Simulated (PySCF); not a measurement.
# From one method to the next for AsS, part 3 of 4

PySCF 2.14.0; each run moves one setting of the base script, with the edits that it forces. The steps go on from the part before.

### Step 5. Hcth407 (UKS)

Edit 3 changes functional: none (Hartree–Fock) → hcth407; SCF type: UHF → UKS; step after the SCF: mp2 → analyze.

File input.py:

```python
from pyscf import gto, dft

mol = gto.M(
    atom='As 0 0 0; S 0 0 2.16',
    basis='6-31g*',
    charge=0,
    spin=1,
    verbose=4,
)
mf = dft.UKS(mol, xc='hcth407')
mf.kernel()
mf.analyze()
print('orbital energies (hartree):', [e[max(0, n-3):n+3].round(4) for e, n in zip(mf.mo_energy, mol.nelec)])
```

Run with:

```sh
$ python input.py
```

What it wrote:

```text
PySCF version 2.14.0

[INPUT] verbose = 4
[INPUT] num. atoms = 2
[INPUT] num. electrons = 49
[INPUT] charge = 0
[INPUT] spin (= nelec alpha-beta = 2S) = 1
[INPUT] symmetry False subgroup None
[INPUT] Mole.unit = angstrom
[INPUT] Symbol           X                Y                Z      unit          X                Y                Z       unit  Magmom
[INPUT]  1 As     0.000000000000   0.000000000000   0.000000000000 AA    0.000000000000   0.000000000000   0.000000000000 Bohr   0.0
[INPUT]  2 S      0.000000000000   0.000000000000   2.160000000000 AA    0.000000000000   0.000000000000   4.081808429061 Bohr   0.0

nuclear repulsion = 129.354429336
number of shells = 20
number of NR pGTOs = 146
number of NR cGTOs = 50
basis = 6-31g*
ecp = {}

******** <class 'pyscf.dft.uks.UKS'> ********
method = UKS
initial guess = minao
damping factor = 0
level_shift factor = 0
DIIS = <class 'pyscf.scf.diis.CDIIS'>
diis_start_cycle = 1
diis_space = 8
diis_damp = 0
SCF conv_tol = 1e-09
SCF conv_tol_grad = None
SCF max_cycles = 50
direct_scf = True
direct_scf_tol = 1e-13
number electrons alpha = 25  beta = 24
XC library pyscf.dft.libxc version 7.0.0
    S. Lehtola, C. Steigemann, M. J.T. Oliveira, and M. A.L. Marques.,  SoftwareX 7, 1–5 (2018)
XC functionals = hcth407
    A. D. Boese and N. C. Handy.,  J. Chem. Phys. 114, 5497 (2001)
radial grids:
    Treutler-Ahlrichs [JCP 102, 346 (1995); DOI:10.1063/1.469408] (M4) radial grids

becke partition: Becke, JCP 88, 2547 (1988); DOI:10.1063/1.454033
pruning grids: <function nwchem_prune>
grids dens level: 3
symmetrized grids: False
atomic radii adjust function: <function treutler_atomic_radii_adjust>
small_rho_cutoff = 0
Set gradient conv threshold to 3.16228e-05
tot grids = 39304
init E= -2634.3080729264

[... the frontier-level lines of each cycle are left out ...]

cycle= 1 E= -2634.95032005858  delta_E= -0.642  |g|= 0.247  |ddm|= 1.41
cycle= 2 E= -2633.86131131986  delta_E= 1.09  |g|= 1.03  |ddm|= 1.97
cycle= 3 E= -2634.99908404869  delta_E= -1.14  |g|= 0.0858  |ddm|= 1.76
cycle= 4 E= -2635.00430806779  delta_E= -0.00522  |g|= 0.0242  |ddm|= 0.14
cycle= 5 E= -2635.00443318922  delta_E= -0.000125  |g|= 0.00605  |ddm|= 0.0224
cycle= 6 E= -2635.00448374769  delta_E= -5.06e-05  |g|= 0.0022  |ddm|= 0.0165
cycle= 7 E= -2635.00449795758  delta_E= -1.42e-05  |g|= 0.00159  |ddm|= 0.0098
cycle= 8 E= -2635.00450996124  delta_E= -1.2e-05  |g|= 0.00082  |ddm|= 0.0103
cycle= 9 E= -2635.00451764901  delta_E= -7.69e-06  |g|= 0.000217  |ddm|= 0.0157
cycle= 10 E= -2635.0045178255  delta_E= -1.76e-07  |g|= 9.5e-05  |ddm|= 0.0025
cycle= 11 E= -2635.00451783395  delta_E= -8.46e-09  |g|= 1.4e-05  |ddm|= 0.000224
cycle= 12 E= -2635.00451783409  delta_E= -1.37e-10  |g|= 6.46e-06  |ddm|= 0.000158
Extra cycle  E= -2635.00451783375  delta_E= 3.42e-10  |g|= 2.12e-05  |ddm|= 0.000262
converged SCF energy = -2635.00451783375  <S^2> = 0.7604211  2S+1 = 2.0103941
**** SCF Summaries ****
Total Energy =                       -2635.004517833749560
Nuclear Repulsion Energy =             129.354429336000010
One-electron Energy =                -3922.779164795655561
Two-electron Energy =                 1158.420217625905707
Two-electron Coulomb Energy =         1268.468817401694878
DFT Exchange-Correlation Energy =     -110.048599775789228
**** MO energy ****
                             alpha | beta                alpha | beta
MO #1   energy= -423.983345705692  | -423.982017018552  occ= 1 | 1
MO #2   energy= -88.0258882369771  | -88.024864328737   occ= 1 | 1
MO #3   energy= -53.3593142059336  | -53.3587585331815  occ= 1 | 1
MO #4   energy= -47.7896811141461  | -47.7888429376354  occ= 1 | 1
MO #5   energy= -47.7874387748199  | -47.7866872511164  occ= 1 | 1
MO #6   energy= -47.7871683623424  | -47.7851864222962  occ= 1 | 1
MO #7   energy= -7.74824058209999  | -7.74758371143057  occ= 1 | 1
MO #8   energy= -6.84497194691492  | -6.84386594211309  occ= 1 | 1
MO #9   energy= -5.77688212139287  | -5.77659834219618  occ= 1 | 1
MO #10  energy= -5.77679090441937  | -5.77612397110338  occ= 1 | 1
MO #11  energy= -5.77097751212255  | -5.76825311650206  occ= 1 | 1
MO #12  energy= -4.95548966337771  | -4.95463603479852  occ= 1 | 1
MO #13  energy= -4.94887455710075  | -4.94815592107204  occ= 1 | 1
MO #14  energy= -4.94617250358031  | -4.94365550818227  occ= 1 | 1
MO #15  energy= -1.60319562792879  | -1.60162355129121  occ= 1 | 1
MO #16  energy= -1.60180100682733  | -1.60055054318964  occ= 1 | 1
MO #17  energy= -1.60021352508208  | -1.5963034080578   occ= 1 | 1
MO #18  energy= -1.59561309013045  | -1.59182513101706  occ= 1 | 1
MO #19  energy= -1.59539275711608  | -1.59149754429647  occ= 1 | 1
MO #20  energy= -0.6738376572355   | -0.662735153697871 occ= 1 | 1
MO #21  energy= -0.518473763453153 | -0.493543827440454 occ= 1 | 1
MO #22  energy= -0.309595227129374 | -0.298446637257059 occ= 1 | 1
MO #23  energy= -0.279939571498438 | -0.27427546353929  occ= 1 | 1
MO #24  energy= -0.277848111200853 | -0.252278028743766 occ= 1 | 1
MO #25  energy= -0.182898681306098 | -0.168486613730632 occ= 1 | 0
MO #26  energy= -0.181396922418248 | -0.142397464080276 occ= 0 | 0
MO #27  energy= -0.0503234285618825 | -0.0414159766552822 occ= 0 | 0
MO #28  energy= 0.12239757798274   | 0.12146756257712   occ= 0 | 0
MO #29  energy= 0.175465594167507  | 0.171778249874028  occ= 0 | 0
MO #30  energy= 0.196529543625836  | 0.189862193371668  occ= 0 | 0
MO #31  energy= 0.20487274363469   | 0.192920559359831  occ= 0 | 0
MO #32  energy= 0.281988748192052  | 0.286238605786595  occ= 0 | 0
MO #33  energy= 0.339173139722171  | 0.341898878787282  occ= 0 | 0
MO #34  energy= 0.343798615966065  | 0.354691601923664  occ= 0 | 0
MO #35  energy= 0.389225537658693  | 0.396915644076835  occ= 0 | 0
MO #36  energy= 0.390479916579705  | 0.416724826611552  occ= 0 | 0
MO #37  energy= 0.401296021022229  | 0.423003251783114  occ= 0 | 0
MO #38  energy= 0.404147703591478  | 0.449004626167268  occ= 0 | 0
MO #39  energy= 0.424848990046859  | 0.449179876805066  occ= 0 | 0
MO #40  energy= 0.587520030062813  | 0.602070112823268  occ= 0 | 0
MO #41  energy= 0.699393915834334  | 0.713286520621479  occ= 0 | 0
MO #42  energy= 0.700929886854129  | 0.713524830009846  occ= 0 | 0
MO #43  energy= 0.79791531791705   | 0.800534397386813  occ= 0 | 0
MO #44  energy= 0.798788342307979  | 0.819781141236656  occ= 0 | 0
MO #45  energy= 1.06131976237316   | 1.069519158016     occ= 0 | 0
MO #46  energy= 3.57104751450775   | 3.58646340788037   occ= 0 | 0
MO #47  energy= 3.57185432449733   | 3.58673096621572   occ= 0 | 0
MO #48  energy= 3.61228918638376   | 3.61745229676485   occ= 0 | 0
MO #49  energy= 3.61818841159178   | 3.63184674999572   occ= 0 | 0
MO #50  energy= 3.76444530342916   | 3.7725677145895    occ= 0 | 0

To work with the spin densities directly, `use mulliken_meta_spin()` only printing them here.

 ** Mulliken spin pop alpha/beta on meta-lowdin orthogonal AOs **
 ** Mulliken Spin Density (per AO)  **
spin_pop of  0 As 1s        0.00000
spin_pop of  0 As 2s        0.00000
spin_pop of  0 As 3s       -0.00001
spin_pop of  0 As 4s        0.00489
spin_pop of  0 As 5s       -0.00019
spin_pop of  0 As 2px       0.00000
spin_pop of  0 As 2py       0.00000
spin_pop of  0 As 2pz       0.00000
spin_pop of  0 As 3px       0.00003
spin_pop of  0 As 3py      -0.00000
spin_pop of  0 As 3pz      -0.00000
spin_pop of  0 As 4px       0.71309
spin_pop of  0 As 4py       0.08535
spin_pop of  0 As 4pz       0.00823
spin_pop of  0 As 5px       0.00267
spin_pop of  0 As 5py       0.00117
spin_pop of  0 As 5pz       0.00160
spin_pop of  0 As 3dxy     -0.00007
spin_pop of  0 As 3dyz     -0.00002
spin_pop of  0 As 3dz^2    -0.00004
spin_pop of  0 As 3dxz     -0.00006
spin_pop of  0 As 3dx2-y2   -0.00006
spin_pop of  0 As 4dxy      0.00006
spin_pop of  0 As 4dyz     -0.00004
spin_pop of  0 As 4dz^2     0.00016
spin_pop of  0 As 4dxz      0.00033
spin_pop of  0 As 4dx2-y2   -0.00033
spin_pop of  0 As 5dxy     -0.00001
spin_pop of  0 As 5dyz     -0.00001
spin_pop of  0 As 5dz^2     0.00002
spin_pop of  0 As 5dxz      0.00005
spin_pop of  0 As 5dx2-y2   -0.00004
spin_pop of  1 S 1s        0.00000
spin_pop of  1 S 2s       -0.00000
spin_pop of  1 S 3s        0.00140
spin_pop of  1 S 4s        0.00005
spin_pop of  1 S 2px       0.00002
spin_pop of  1 S 2py      -0.00001
spin_pop of  1 S 2pz      -0.00000
spin_pop of  1 S 3px       0.27647
spin_pop of  1 S 3py      -0.08126
spin_pop of  1 S 3pz      -0.01573
spin_pop of  1 S 4px       0.00177
spin_pop of  1 S 4py       0.00014
spin_pop of  1 S 4pz       0.00027
spin_pop of  1 S 3dxy     -0.00000
spin_pop of  1 S 3dyz     -0.00000
spin_pop of  1 S 3dz^2    -0.00007
spin_pop of  1 S 3dxz      0.00031
spin_pop of  1 S 3dx2-y2   -0.00013
 ** Mulliken Spin Density (per atom)  **
spin density of  0 As =      0.81678
spin density of  1 S =      0.18322
 ** Mulliken pop alpha/beta on meta-lowdin orthogonal AOs **
 ** Mulliken pop       alpha | beta **
pop of  0 As 1s        1.00000 | 1.00000
pop of  0 As 2s        0.99999 | 0.99999
pop of  0 As 3s        0.99980 | 0.99980
pop of  0 As 4s        0.95010 | 0.94521
pop of  0 As 5s        0.00416 | 0.00435
pop of  0 As 2px       1.00000 | 1.00000
pop of  0 As 2py       1.00000 | 1.00000
pop of  0 As 2pz       1.00000 | 1.00000
pop of  0 As 3px       0.99999 | 0.99996
pop of  0 As 3py       0.99995 | 0.99995
pop of  0 As 3pz       0.99997 | 0.99997
pop of  0 As 4px       0.99106 | 0.27797
pop of  0 As 4py       0.38631 | 0.30096
pop of  0 As 4pz       0.46499 | 0.45676
pop of  0 As 5px       0.00301 | 0.00034
pop of  0 As 5py       0.00217 | 0.00100
pop of  0 As 5pz       0.01026 | 0.00866
pop of  0 As 3dxy      0.99987 | 0.99993
pop of  0 As 3dyz      0.99986 | 0.99989
pop of  0 As 3dz^2     0.99982 | 0.99986
pop of  0 As 3dxz      0.99985 | 0.99991
pop of  0 As 3dx2-y2    0.99987 | 0.99993
pop of  0 As 4dxy      0.00013 | 0.00007
pop of  0 As 4dyz      0.00244 | 0.00247
pop of  0 As 4dz^2     0.00412 | 0.00397
pop of  0 As 4dxz      0.00300 | 0.00267
pop of  0 As 4dx2-y2    0.00014 | 0.00047
pop of  0 As 5dxy      0.00000 | 0.00001
pop of  0 As 5dyz      0.00016 | 0.00017
pop of  0 As 5dz^2     0.00031 | 0.00030
pop of  0 As 5dxz      0.00024 | 0.00019
pop of  0 As 5dx2-y2    0.00000 | 0.00004
pop of  1 S 1s        1.00000 | 1.00000
pop of  1 S 2s        0.99994 | 0.99994
pop of  1 S 3s        0.93832 | 0.93692
pop of  1 S 4s        0.00304 | 0.00299
pop of  1 S 2px       0.99999 | 0.99997
pop of  1 S 2py       0.99996 | 0.99997
pop of  1 S 2pz       0.99996 | 0.99996
pop of  1 S 3px       0.99406 | 0.71760
pop of  1 S 3py       0.61283 | 0.69408
pop of  1 S 3pz       0.61849 | 0.63422
pop of  1 S 4px       0.00183 | 0.00006
pop of  1 S 4py       0.00040 | 0.00026
pop of  1 S 4pz       0.00375 | 0.00348
pop of  1 S 3dxy      0.00000 | 0.00000
pop of  1 S 3dyz      0.00123 | 0.00124
pop of  1 S 3dz^2     0.00297 | 0.00304
pop of  1 S 3dxz      0.00164 | 0.00133
pop of  1 S 3dx2-y2    0.00000 | 0.00013
In total            25.00000 | 24.00000
 ** Mulliken atomic charges   ( Nelec_alpha | Nelec_beta ) **
charge of  0As =      0.17363  (    16.82157     16.00480 )
charge of  1S =     -0.17363  (     8.17843      7.99520 )
Dipole moment(X, Y, Z, Debye):  0.00000,  0.00000, -1.61676
orbital energies (hartree): [array([-0.2799, -0.2778, -0.1829, -0.1814, -0.0503,  0.1224]), array([-0.2984, -0.2743, -0.2523, -0.1685, -0.1424, -0.0414])]
```

Run time: 3.6 s. Hardware: 1 thread, shared host.

This run: E(SCF) = -2635.004518 Eh, 12 cycles, ⟨S²⟩ = 0.760, μ = 1.62 D.

(Part 3 of 4 ends here.)
